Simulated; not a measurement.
HfSiO4 (Hafnon):

```
Hf Si O
1.0
    -3.28625    3.28625    2.98160
     3.28625   -3.28625    2.98160
     3.28625    3.28625   -2.98160
Hf Si O
2 2 8
Direct
  0.00000 0.00000 0.00000
  0.75000 0.25000 0.50000
  0.50000 0.50000 0.00000
  0.25000 0.75000 0.50000
  0.68020 0.49570 0.81550
  0.24570 0.93020 0.31550
  0.68020 0.86470 0.18450
  0.61470 0.93020 0.68450
  0.06980 0.38530 0.31550
  0.50430 0.31980 0.18450
  0.06980 0.75430 0.68450
  0.13530 0.31980 0.81550
```

Base run:

- Program: an electronic-structure code
- Functional: LDA
- Potentials or basis: built-in PAW
- Cutoff: 420 eV (not typed: the program's choice for these potentials)
- k mesh: 5 × 5 × 5
- Occupations: fermi-dirac, width 0.05 eV
- Spin: no spin polarisation

Its results: band gap on the k mesh 5.27 eV, indirect (least direct gap 5.66 eV); pressure -4.9 GPa; largest force 0.331 eV/Å.

Task: The run is repeated on the same cell with these changes: functional from LDA to PBE. What comes out?

Result: Band gap on the k mesh 5.46 eV, indirect (least direct gap 5.83 eV); pressure 7.5 GPa; largest force 0.335 eV/Å.

PBE binds less tightly than LDA, so the same cell stands under more pressure.

Caveats: spin-orbit coupling is left out, which moves the levels of the heavy elements; the PAW data sets come from PBE, with cores solved anew for the run's functional, which leaves a small shift of forces and pressure (some runs).

Wall-clock times with 12 atoms in the input: LDA band structure, 10 s; PBE band structure, 10 s. They ran on 4 threads of Arm Neoverse V2. Launch command: `dft run input.yaml --threads 4 --pin off --max-ram 11264MiB --backend cpu --events-out ev --progress --plain --runs-dir out`. This isn't a like-for-like benchmark. The hosts were shared with other jobs. The program was a development build.
